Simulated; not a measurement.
# C₂H₁₀InNO: a spread of methods and bases

Aim: run C₂H₁₀InNO under a spread of inputs, and see what each costs and gives.

The runs use an electronic-structure code, Gaussian basis; the settings change from run to run.

## Step 1: The geometry

The structure was relaxed beforehand with PBE0-D4 in a triple-zeta def2 set. In takes a core potential in def2 sets; no spin-orbit term is included.

SMILES `[CH3][In-]([CH3])([NH3+])[OH]`, 15 atoms, charge 0, spin multiplicity 1.

Atoms are counted from 1 here; the program's logs count them from 0.

Bond lengths: C1–In2 2.152 Å, C1–H6 1.092 Å, C1–H7 1.091 Å, C1–H8 1.091 Å, In2–C3 2.158 Å, In2–N4 2.376 Å, In2–O5 2.057 Å, C3–H9 1.092 Å, C3–H10 1.092 Å, C3–H11 1.092 Å, N4–H12 1.012 Å, N4–H13 1.022 Å, N4–H14 1.012 Å, O5–H15 0.958 Å. Angles: In2–C1–H6 111.4°, In2–C1–H7 110.7°, In2–C1–H8 109.3°, H6–C1–H7 108.0°, H6–C1–H8 109.1°, H7–C1–H8 108.2°, C1–In2–C3 132.8°, C1–In2–N4 101.1°, C1–In2–O5 110.8°, C3–In2–N4 104.5°, C3–In2–O5 113.0°, N4–In2–O5 77.6°, In2–C3–H9 111.2°, In2–C3–H10 110.6°, In2–C3–H11 110.1°, H9–C3–H10 107.9°, H9–C3–H11 108.8°, H10–C3–H11 108.2° and more.

## Step 2: LC-wPBE/ANO-RCC-VTZP

Options: charge -1, multiplicity 2, atoms shaken by 0.03 Å.

in.yaml reads:

```yaml
crystal:
  periodic: [false, false, false]
  atoms:
    - {symbol: C, position_ang: [-2.234110, 0.559638, -0.028851]}
    - {symbol: In, position_ang: [-0.029273, 0.445544, 0.045333]}
    - {symbol: C, position_ang: [1.401019, 0.725474, 1.627167]}
    - {symbol: N, position_ang: [0.324998, -1.754698, -0.817651]}
    - {symbol: O, position_ang: [0.757680, 0.761171, -1.838051]}
    - {symbol: H, position_ang: [-2.672386, -0.139119, 0.632667]}
    - {symbol: H, position_ang: [-2.543457, 1.610512, 0.202828]}
    - {symbol: H, position_ang: [-2.564624, 0.331272, -1.120930]}
    - {symbol: H, position_ang: [1.117676, 0.141764, 2.525528]}
    - {symbol: H, position_ang: [1.410628, 1.720504, 1.927004]}
    - {symbol: H, position_ang: [2.388552, 0.373950, 1.317714]}
    - {symbol: H, position_ang: [1.027654, -2.340957, -0.295729]}
    - {symbol: H, position_ang: [0.689331, -1.411095, -1.566846]}
    - {symbol: H, position_ang: [-0.526309, -2.369034, -0.937318]}
    - {symbol: H, position_ang: [1.473041, 1.373861, -1.869938]}
basis:
  gaussian: {orbitals: ANO-RCC-VTZP}
total_charge: -1
magnetization: {spin_polarized: true, initial_magnetization: 1}
hamiltonian: {xc: {name: LC-wPBE}}
output: {forces: true}
```

Run with:

```bash
> dft run in.yaml --threads 4 --pin off --events-out ev --progress --plain --max-ram 11315MiB
```

Output, shortened:

```text
Functional definition: LC-wPBE
  name "LC-wPBE"
  cite "Vydrov & Scuseria, J. Chem. Phys. 125, 234109 (2006) doi:10.1063/1.2409292"
  cite "Heyd & Scuseria, J. Chem. Phys. 120, 7274 (2004) doi:10.1063/1.1668634"
  cite "Ernzerhof & Perdew, J. Chem. Phys. 109, 3313 (1998) doi:10.1063/1.476928"
  cite "Perdew, Burke & Ernzerhof, Phys. Rev. Lett. 77, 3865 (1996) doi:10.1103/PhysRevLett.77.3865"
  parent pbe
[...]
2087 factors; their error is unknown
751 factors; integrals over basis functions are off by at most 2.6e-5 eV
[...]
mean field -165793.03397284 eV, -6092.7816199471 hartree, gradient 1.2e-5 eV, S^2 0.750403; 6 other end points of the search recorded, 0 dependent functions left out
[...]
reference -165793.03397285 eV, -6092.7816199476 hartree; 44, 43 occupied and 284, 285 virtual orbitals, 2087 factors
Total energy: -165793.03397285 eV, -6092.7816199476 hartree
Relativity: scalar
Atom 0 at    -2.234110     0.559638    -0.028851 Å, force     0.671900     1.485257    -2.453633 eV/Å
Atom 1 at    -0.029273     0.445544     0.045333 Å, force    -0.523794    -1.267411    -0.404639 eV/Å
Atom 2 at     1.401019     0.725474     1.627167 Å, force    -0.411681    -2.049287     0.047407 eV/Å
Atom 3 at     0.324998    -1.754698    -0.817651 Å, force    -3.216762    -3.732471     7.482539 eV/Å
Atom 4 at     0.757680     0.761171    -1.838051 Å, force    -0.592522     0.015734     0.136527 eV/Å
Atom 5 at    -2.672386    -0.139119     0.632667 Å, force    -0.536413    -0.645913     0.712921 eV/Å
Atom 6 at    -2.543457     1.610512     0.202828 Å, force     0.001394    -0.917542    -0.083679 eV/Å
Atom 7 at    -2.564624     0.331272    -1.120930 Å, force     0.600284     0.345346     1.953991 eV/Å
Atom 8 at     1.117676     0.141764     2.525528 Å, force     0.053962     0.148739    -0.580681 eV/Å
Atom 9 at     1.410628     1.720504     1.927004 Å, force     0.342531     1.997346     0.497819 eV/Å
Atom 10 at     2.388552     0.373950     1.317714 Å, force    -0.133584     0.211490    -0.021511 eV/Å
Atom 11 at     1.027654    -2.340957    -0.295729 Å, force    -0.923933     0.658252    -0.683827 eV/Å
Atom 12 at     0.689331    -1.411095    -1.566846 Å, force     2.695799     2.348474    -6.389882 eV/Å
Atom 13 at    -0.526309    -2.369034    -0.937318 Å, force     1.354043     0.904739    -0.133066 eV/Å
Atom 14 at     1.473041     1.373861    -1.869938 Å, force     0.618774     0.497246    -0.080286 eV/Å
Dipole moment:    -0.100729     2.170627     0.190044 e Å
```

Run time: 50 s. Hardware: 4 threads of Arm Neoverse V2, shared host; peak memory 1.9 GiB.

Largest force 8.959 eV/Å, ⟨S²⟩ 0.750.

## Step 3: PBEsol/def2-TZVPD

Options: a grid of angular degree 11, D3(BJ) with three-body dispersion.

in.yaml reads:

```yaml
crystal:
  periodic: [false, false, false]
  atoms:
    - {symbol: C, position_ang: [-2.203122, 0.570776, -0.028364]}
    - {symbol: In, position_ang: [-0.056155, 0.443221, 0.041902]}
    - {symbol: C, position_ang: [1.376687, 0.693880, 1.636037]}
    - {symbol: N, position_ang: [0.294308, -1.776565, -0.730916]}
    - {symbol: O, position_ang: [0.754638, 0.747043, -1.824256]}
    - {symbol: H, position_ang: [-2.667187, -0.129043, 0.669386]}
    - {symbol: H, position_ang: [-2.539126, 1.576824, 0.228665]}
    - {symbol: H, position_ang: [-2.545245, 0.345332, -1.039896]}
    - {symbol: H, position_ang: [1.080800, 0.131910, 2.524004]}
    - {symbol: H, position_ang: [1.459186, 1.745895, 1.916053]}
    - {symbol: H, position_ang: [2.360941, 0.348702, 1.313736]}
    - {symbol: H, position_ang: [0.979039, -2.358699, -0.265558]}
    - {symbol: H, position_ang: [0.700754, -1.400381, -1.589479]}
    - {symbol: H, position_ang: [-0.511533, -2.344054, -0.961462]}
    - {symbol: H, position_ang: [1.494216, 1.354360, -1.860552]}
basis:
  gaussian: {orbitals: def2-TZVPD, final_grid: {core_spheres: 5, valence_spheres: 4, degree: 11}}
hamiltonian: {xc: {name: PBEsol}, dispersion: d3bjatm}
```

Same command.

Output:

```text
Functional definition: PBEsol
  name "PBEsol"
  cite "Perdew et al., Phys. Rev. Lett. 100, 136406 (2008) doi:10.1103/PhysRevLett.100.136406"
  cite "Perdew, Burke & Ernzerhof, Phys. Rev. Lett. 77, 3865 (1996) doi:10.1103/PhysRevLett.77.3865"
  parent pbesol
  exchange = pbesol_x
  correlation = pbesol_c
1652 factors; their error is unknown
mean field evaluation 1: about -10883.4163 eV, gradient 1.3e2 eV
mean field evaluation 2: about -10739.2726 eV, gradient 2.4e2 eV
mean field evaluation 4: about -10914.7611 eV, gradient 1.8e1 eV
mean field evaluation 8: about -10915.7108 eV, gradient 2.3e-1 eV
mean field evaluation 16: about -10915.6877 eV, gradient 1.8e-2 eV
mean field -10915.68770175 eV, -401.1441241204 hartree, gradient 7.4e-5 eV, S^2 0.000000; 0 other end points of the search recorded, 0 dependent functions left out
reference -10915.68777848 eV, -401.1441269401 hartree; 29, 29 occupied and 268, 268 virtual orbitals, 1652 factors
Total energy: -10915.81117350 eV, -401.1486616237 hartree
```

Run time: 1.8 s. Hardware: 4 threads of Arm Neoverse V2, shared host; peak memory 0.44 GiB.

## Step 4: r2SCAN/ANO-RCC-VTZP

This run has atoms shaken by 0.15 Å, finite nuclei.

in.yaml reads:

```yaml
crystal:
  periodic: [false, false, false]
  atoms:
    - {symbol: C, position_ang: [-2.456853, 0.491021, 0.017426]}
    - {symbol: In, position_ang: [0.030555, 0.595332, 0.256120]}
    - {symbol: C, position_ang: [1.410041, 0.904615, 1.470295]}
    - {symbol: N, position_ang: [0.260320, -1.663105, -0.578766]}
    - {symbol: O, position_ang: [0.800056, 0.922616, -1.681313]}
    - {symbol: H, position_ang: [-2.599139, -0.222766, 0.689608]}
    - {symbol: H, position_ang: [-2.585143, 1.740112, 0.211507]}
    - {symbol: H, position_ang: [-2.738324, 0.390274, -0.646053]}
    - {symbol: H, position_ang: [0.811689, -0.037866, 2.528887]}
    - {symbol: H, position_ang: [1.661331, 1.869426, 1.923194]}
    - {symbol: H, position_ang: [2.373070, 0.182480, 1.256097]}
    - {symbol: H, position_ang: [0.907041, -2.476736, -0.377632]}
    - {symbol: H, position_ang: [0.735719, -1.200494, -1.825009]}
    - {symbol: H, position_ang: [-0.112687, -2.563341, -0.942200]}
    - {symbol: H, position_ang: [1.699550, 1.282096, -1.972299]}
basis:
  gaussian: {orbitals: ANO-RCC-VTZP, nuclear_model: gaussian}
hamiltonian: {xc: {name: r2SCAN}}
output: {forces: true}
```

Launched as before.

Output, shortened:

```text
Functional definition: r2SCAN
  name "r2SCAN"
  cite "Furness, Kaplan, Ning, Perdew & Sun, J. Phys. Chem. Lett. 11, 8208 (2020) doi:10.1021/acs.jpclett.0c02405"
  cite "Furness, Kaplan, Ning, Perdew & Sun, J. Phys. Chem. Lett. 11, 9248 (2020) doi:10.1021/acs.jpclett.0c03077"
  parent r2scan
[...]
2087 factors; their error is unknown
[...]
mean field -165790.63623584 eV, -6092.6935047376 hartree, gradient 6.1e-5 eV, S^2 0.000000; 0 other end points of the search recorded, 0 dependent functions left out
[...]
reference -165790.63627514 eV, -6092.6935061818 hartree; 43, 43 occupied and 285, 285 virtual orbitals, 2087 factors
Total energy: -165790.63627514 eV, -6092.6935061818 hartree
Relativity: scalar
Atom 0 at    -2.456853     0.491021     0.017426 Å, force    17.564495    12.136291    32.788143 eV/Å
[...]
Atom 5 at    -2.599139    -0.222766     0.689608 Å, force    -1.172117    -2.159378     3.340034 eV/Å
Atom 6 at    -2.585143     1.740112     0.211507 Å, force    -0.136536    -3.800913     0.379039 eV/Å
Atom 7 at    -2.738324     0.390274    -0.646053 Å, force   -14.303761    -5.838355   -35.843720 eV/Å
Atom 8 at     0.811689    -0.037866     2.528887 Å, force     1.773523     2.877752    -2.287705 eV/Å
Atom 9 at     1.661331     1.869426     1.923194 Å, force     0.003256    -0.578240     0.196143 eV/Å
Atom 10 at     2.373070     0.182480     1.256097 Å, force    -2.163988     2.192895     0.446964 eV/Å
Atom 11 at     0.907041    -2.476736    -0.377632 Å, force     2.049959     2.046892     1.161564 eV/Å
Atom 12 at     0.735719    -1.200494    -1.825009 Å, force    -1.378515    -0.831126     4.475443 eV/Å
Atom 13 at    -0.112687    -2.563341    -0.942200 Å, force    -2.999714     1.097775    -0.767966 eV/Å
Atom 14 at     1.699550     1.282096    -1.972299 Å, force    -1.987729    -0.718215     1.000487 eV/Å
Dipole moment:     0.401460    -0.600944     0.276284 e Å
```

Wall time 20 s (4 threads of Arm Neoverse V2, shared host); peak memory 0.91 GiB.

Largest force 39.126 eV/Å, dipole 3.72 D.

## Step 5: RPBE/def2-TZVP

This run has coordinates scaled by 0.92, D4 dispersion, high accuracy.

in.yaml reads:

```yaml
crystal:
  periodic: [false, false, false]
  atoms:
    - {symbol: C, position_ang: [-2.026873, 0.525114, -0.026095]}
    - {symbol: In, position_ang: [-0.051663, 0.407764, 0.038550]}
    - {symbol: C, position_ang: [1.266552, 0.638369, 1.505154]}
    - {symbol: N, position_ang: [0.270764, -1.634440, -0.672443]}
    - {symbol: O, position_ang: [0.694267, 0.687280, -1.678315]}
    - {symbol: H, position_ang: [-2.453812, -0.118720, 0.615836]}
    - {symbol: H, position_ang: [-2.335996, 1.450678, 0.210372]}
    - {symbol: H, position_ang: [-2.341625, 0.317705, -0.956705]}
    - {symbol: H, position_ang: [0.994336, 0.121357, 2.322084]}
    - {symbol: H, position_ang: [1.342451, 1.606223, 1.762769]}
    - {symbol: H, position_ang: [2.172066, 0.320805, 1.208638]}
    - {symbol: H, position_ang: [0.900716, -2.170003, -0.244313]}
    - {symbol: H, position_ang: [0.644694, -1.288351, -1.462321]}
    - {symbol: H, position_ang: [-0.470610, -2.156530, -0.884545]}
    - {symbol: H, position_ang: [1.374679, 1.246011, -1.711708]}
basis:
  gaussian: {orbitals: def2-TZVP}
hamiltonian: {xc: {name: RPBE}, dispersion: d4}
accuracy: high
output: {forces: true}
```

Launched as before.

Output, shortened:

```text
Functional definition: RPBE
  name "RPBE"
  cite "Hammer, Hansen & Nørskov, Phys. Rev. B 59, 7413 (1999) doi:10.1103/PhysRevB.59.7413"
  cite "Perdew, Burke & Ernzerhof, Phys. Rev. Lett. 77, 3865 (1996) doi:10.1103/PhysRevLett.77.3865"
[...]
4511 factors; integrals over basis functions are off by at most 2.9e-8 eV
[...]
mean field -10950.10050849 eV, -402.4087714424 hartree, gradient 4.3e-8 eV, S^2 0.000000; 0 other end points of the search recorded, 0 dependent functions left out
[...]
reference -10950.10051603 eV, -402.4087717195 hartree; 29, 29 occupied and 205, 205 virtual orbitals, 4511 factors
Total energy: -10951.08873380 eV, -402.4450880525 hartree
Atom 0 at    -2.026873     0.525114    -0.026095 Å, force     0.721742    -0.074350     0.068217 eV/Å
Atom 1 at    -0.051663     0.407764     0.038550 Å, force    -0.957470     0.290255     2.249967 eV/Å
[...]
Atom 5 at    -2.453812    -0.118720     0.615836 Å, force    -1.784020    -2.549580     2.560572 eV/Å
Atom 6 at    -2.335996     1.450678     0.210372 Å, force    -1.339417     3.690081     0.940914 eV/Å
Atom 7 at    -2.341625     0.317705    -0.956705 Å, force    -1.345336    -0.823675    -3.741816 eV/Å
Atom 8 at     0.994336     0.121357     2.322084 Å, force    -1.039938    -2.042981     3.311728 eV/Å
Atom 9 at     1.342451     1.606223     1.762769 Å, force     0.363800     3.858232     1.101571 eV/Å
Atom 10 at     2.172066     0.320805     1.208638 Å, force     3.683108    -1.256790    -1.122376 eV/Å
Atom 11 at     0.900716    -2.170003    -0.244313 Å, force     3.407953    -2.839232     2.444166 eV/Å
Atom 12 at     0.644694    -1.288351    -1.462321 Å, force     1.897472     1.685018    -4.008361 eV/Å
Atom 13 at    -0.470610    -2.156530    -0.884545 Å, force    -4.106880    -2.765760    -1.059812 eV/Å
Atom 14 at     1.374679     1.246011    -1.711708 Å, force     4.523218     3.696852    -0.547218 eV/Å
Dipole moment:     0.165087    -0.614234     0.112070 e Å
```

Run time: 16 s. Hardware: 4 threads of Arm Neoverse V2, shared host; peak memory 1.6 GiB.

Largest force 5.867 eV/Å, dipole 3.10 D.

## Step 6: PBE-QIDH/def2-SVPD

Set apart from the defaults: atoms shaken by 0.15 Å, finite nuclei, a point charge of -1.00 e beside it.

in.yaml reads:

```yaml
crystal:
  periodic: [false, false, false]
  atoms:
    - {symbol: C, position_ang: [-2.148795, 0.611342, -0.222286]}
    - {symbol: In, position_ang: [-0.066476, 0.595561, 0.166420]}
    - {symbol: C, position_ang: [1.019680, 0.763175, 1.536458]}
    - {symbol: N, position_ang: [0.413736, -1.807404, -1.082067]}
    - {symbol: O, position_ang: [0.722374, 0.816954, -1.693991]}
    - {symbol: H, position_ang: [-2.573113, -0.301544, 0.699320]}
    - {symbol: H, position_ang: [-2.740780, 1.507704, 0.334363]}
    - {symbol: H, position_ang: [-2.460643, 0.203401, -0.974104]}
    - {symbol: H, position_ang: [1.028400, -0.183386, 2.338592]}
    - {symbol: H, position_ang: [1.349577, 1.712131, 1.713675]}
    - {symbol: H, position_ang: [2.180971, 0.163890, 1.396651]}
    - {symbol: H, position_ang: [0.992981, -2.381186, -0.500813]}
    - {symbol: H, position_ang: [0.409908, -1.361139, -1.567143]}
    - {symbol: H, position_ang: [-0.482024, -2.382387, -0.811475]}
    - {symbol: H, position_ang: [1.406999, 1.031803, -1.906213]}
basis:
  gaussian: {orbitals: def2-SVPD, nuclear_model: gaussian, point_charges: [{charge: -1.00, position_ang: [5.302, -0.756, 0.794]}]}
hamiltonian: {xc: {name: PBE-QIDH}}
output: {forces: true}
```

Launched as before.

Output, shortened:

```text
Functional definition: PBE-QIDH
  name "PBE-QIDH"
  cite "Brémond, Sancho-García, Pérez-Jiménez & Adamo, J. Chem. Phys. 141, 031101 (2014) doi:10.1063/1.4890314"
  cite "Perdew, Burke & Ernzerhof, Phys. Rev. Lett. 77, 3865 (1996) doi:10.1103/PhysRevLett.77.3865"
[...]
2037 factors; integrals over basis functions are off by at most 1.2e-3 eV
[...]
mean field -10905.26767100 eV, -400.7611950535 hartree, gradient 1.1e-6 eV, S^2 0.000000; 0 other end points of the search recorded, 0 dependent functions left out
8 core orbitals not correlated: weight in the atoms' cores, before any rotation towards them, 1.000 or more for the frozen orbitals, at most 0.000 for the correlated occupied ones
reference -10905.26769191 eV, -400.7611958217 hartree; 21, 21 occupied and 166, 166 virtual orbitals, 2037 factors
second order -25.53476082 eV of doubles, -0.00000000 eV of singles
[...]
Atom 5 at    -2.573113    -0.301544     0.699320 Å, force     1.383409     2.406179    -2.585212 eV/Å
Atom 6 at    -2.740780     1.507704     0.334363 Å, force     1.255056    -1.879709    -2.192979 eV/Å
Atom 7 at    -2.460643     0.203401    -0.974104 Å, force    -4.168869    -4.015806    -9.601531 eV/Å
Atom 8 at     1.028400    -0.183386     2.338592 Å, force    -1.008040     3.512118    -0.714537 eV/Å
Atom 9 at     1.349577     1.712131     1.713675 Å, force     0.845738     2.729966     1.996428 eV/Å
Atom 10 at     2.180971     0.163890     1.396651 Å, force    -2.842361     2.129794    -0.976231 eV/Å
Atom 11 at     0.992981    -2.381186    -0.500813 Å, force     1.926578     1.246785    -1.133444 eV/Å
Atom 12 at     0.409908    -1.361139    -1.567143 Å, force     0.936488    39.560036   -43.703129 eV/Å
Atom 13 at    -0.482024    -2.382387    -0.811475 Å, force     1.832333     2.431347    -1.926940 eV/Å
Atom 14 at     1.406999     1.031803    -1.906213 Å, force    23.193804     7.208997    -6.896979 eV/Å
Dipole moment:     0.585786    -0.518294     0.710291 e Å
```

Run time: 15 s. Hardware: 4 threads of Arm Neoverse V2, shared host; peak memory 0.79 GiB.

Largest force 64.116 eV/Å, dipole 5.07 D.

## Step 7: wB97X-V/def2-mTZVPP

This run has the search for lower states set to light.

in.yaml reads:

```yaml
crystal:
  periodic: [false, false, false]
  atoms:
    - {symbol: C, position_ang: [-2.203122, 0.570776, -0.028364]}
    - {symbol: In, position_ang: [-0.056155, 0.443221, 0.041902]}
    - {symbol: C, position_ang: [1.376687, 0.693880, 1.636037]}
    - {symbol: N, position_ang: [0.294308, -1.776565, -0.730916]}
    - {symbol: O, position_ang: [0.754638, 0.747043, -1.824256]}
    - {symbol: H, position_ang: [-2.667187, -0.129043, 0.669386]}
    - {symbol: H, position_ang: [-2.539126, 1.576824, 0.228665]}
    - {symbol: H, position_ang: [-2.545245, 0.345332, -1.039896]}
    - {symbol: H, position_ang: [1.080800, 0.131910, 2.524004]}
    - {symbol: H, position_ang: [1.459186, 1.745895, 1.916053]}
    - {symbol: H, position_ang: [2.360941, 0.348702, 1.313736]}
    - {symbol: H, position_ang: [0.979039, -2.358699, -0.265558]}
    - {symbol: H, position_ang: [0.700754, -1.400381, -1.589479]}
    - {symbol: H, position_ang: [-0.511533, -2.344054, -0.961462]}
    - {symbol: H, position_ang: [1.494216, 1.354360, -1.860552]}
basis:
  gaussian: {orbitals: def2-mTZVPP}
hamiltonian: {xc: {name: wB97X-V}}
scf: {lower_state_search: light}
```

The command is unchanged.

Output, shortened:

```text
Functional definition: wB97X-V
  name "wB97X-V"
  cite "Mardirossian & Head-Gordon, Phys. Chem. Chem. Phys. 16, 9904 (2014) doi:10.1039/C3CP54374A"
  cite "Becke, J. Chem. Phys. 107, 8554 (1997) doi:10.1063/1.475007"
  cite "Vydrov & Van Voorhis, J. Chem. Phys. 133, 244103 (2010) doi:10.1063/1.3521275"
[...]
      + integral(e_c_pw_opposite_spin*poly(b97_u_opposite, cos0, cos1)) + vv10(b, c)
1664 factors; their error is unknown
411 factors; integrals over basis functions are off by at most 5.9e-6 eV
[...]
mean field -10949.03605402 eV, -402.3696534619 hartree, gradient 4.9e-5 eV, S^2 0.000000; 0 other end points of the search recorded, 0 dependent functions left out
reference -10949.03605056 eV, -402.3696533350 hartree; 29, 29 occupied and 143, 143 virtual orbitals, 1664 factors
Total energy: -10949.03605056 eV, -402.3696533350 hartree
```

It took 7 s on 4 threads of Arm Neoverse V2, shared host; peak memory 0.52 GiB.

## Step 8: SVWN5/def2-TZVPP

Options: charge -1, multiplicity 2, restricted open-shell orbitals.

in.yaml, as its differences from that of step 7:

```diff
@@ -19,4 +19,6 @@
 basis:
-  gaussian: {orbitals: def2-mTZVPP}
-hamiltonian: {xc: {name: wB97X-V}}
-scf: {lower_state_search: light}
+  gaussian: {orbitals: def2-TZVPP}
+total_charge: -1
+magnetization: {spin_polarized: false, initial_magnetization: 1}
+hamiltonian: {xc: {name: SVWN5}}
+output: {forces: true}
```

Launched as before.

Output, shortened:

```text
Functional definition: SVWN5
  name "SVWN5"
  cite "Dirac, Proc. Camb. Phil. Soc. 26, 376 (1930) doi:10.1017/S0305004100016108"
  cite "Slater, Phys. Rev. 81, 385 (1951) doi:10.1103/PhysRev.81.385"
  cite "Vosko, Wilk & Nusair, Can. J. Phys. 58, 1200 (1980) doi:10.1139/p80-159"
[...]
1644 factors; their error is unknown
[...]
mean field -10893.97008148 eV, -400.3460162963 hartree, gradient 3.6e-6 eV, S^2 0.750000; 10 other end points of the search recorded, 0 dependent functions left out
[...]
reference -10893.97014863 eV, -400.3460187640 hartree; 30, 29 occupied and 284, 285 virtual orbitals, 1644 factors
Total energy: -10893.97014863 eV, -400.3460187640 hartree
Atom 0 at    -2.203122     0.570776    -0.028364 Å, force     0.136827     0.152236     0.038336 eV/Å
Atom 1 at    -0.056155     0.443221     0.041902 Å, force     0.236715    -0.661343    -0.081533 eV/Å
[...]
Atom 5 at    -2.667187    -0.129043     0.669386 Å, force    -0.074515    -0.326748     0.237696 eV/Å
Atom 6 at    -2.539126     1.576824     0.228665 Å, force    -0.152822     0.459819     0.109165 eV/Å
Atom 7 at    -2.545245     0.345332    -1.039896 Å, force    -0.041614    -0.144251    -0.353689 eV/Å
Atom 8 at     1.080800     0.131910     2.524004 Å, force    -0.159884    -0.304826     0.311465 eV/Å
Atom 9 at     1.459186     1.745895     1.916053 Å, force     0.040022     0.510379     0.111752 eV/Å
Atom 10 at     2.360941     0.348702     1.313736 Å, force     0.279826    -0.191837    -0.209205 eV/Å
Atom 11 at     0.979039    -2.358699    -0.265558 Å, force     0.750788    -0.598734     0.561813 eV/Å
Atom 12 at     0.700754    -1.400381    -1.589479 Å, force     0.336752     0.320688    -0.645228 eV/Å
Atom 13 at    -0.511533    -2.344054    -0.961462 Å, force    -0.901813    -0.619190    -0.211505 eV/Å
Atom 14 at     1.494216     1.354360    -1.860552 Å, force     0.688176     0.543345     0.087235 eV/Å
Dipole moment:    -0.081957     0.200081     0.155086 e Å
```

Wall time 13 s (4 threads of Arm Neoverse V2, shared host); peak memory 1.2 GiB.

Largest force 1.247 eV/Å.

(Part 1 of 2 ends here.)
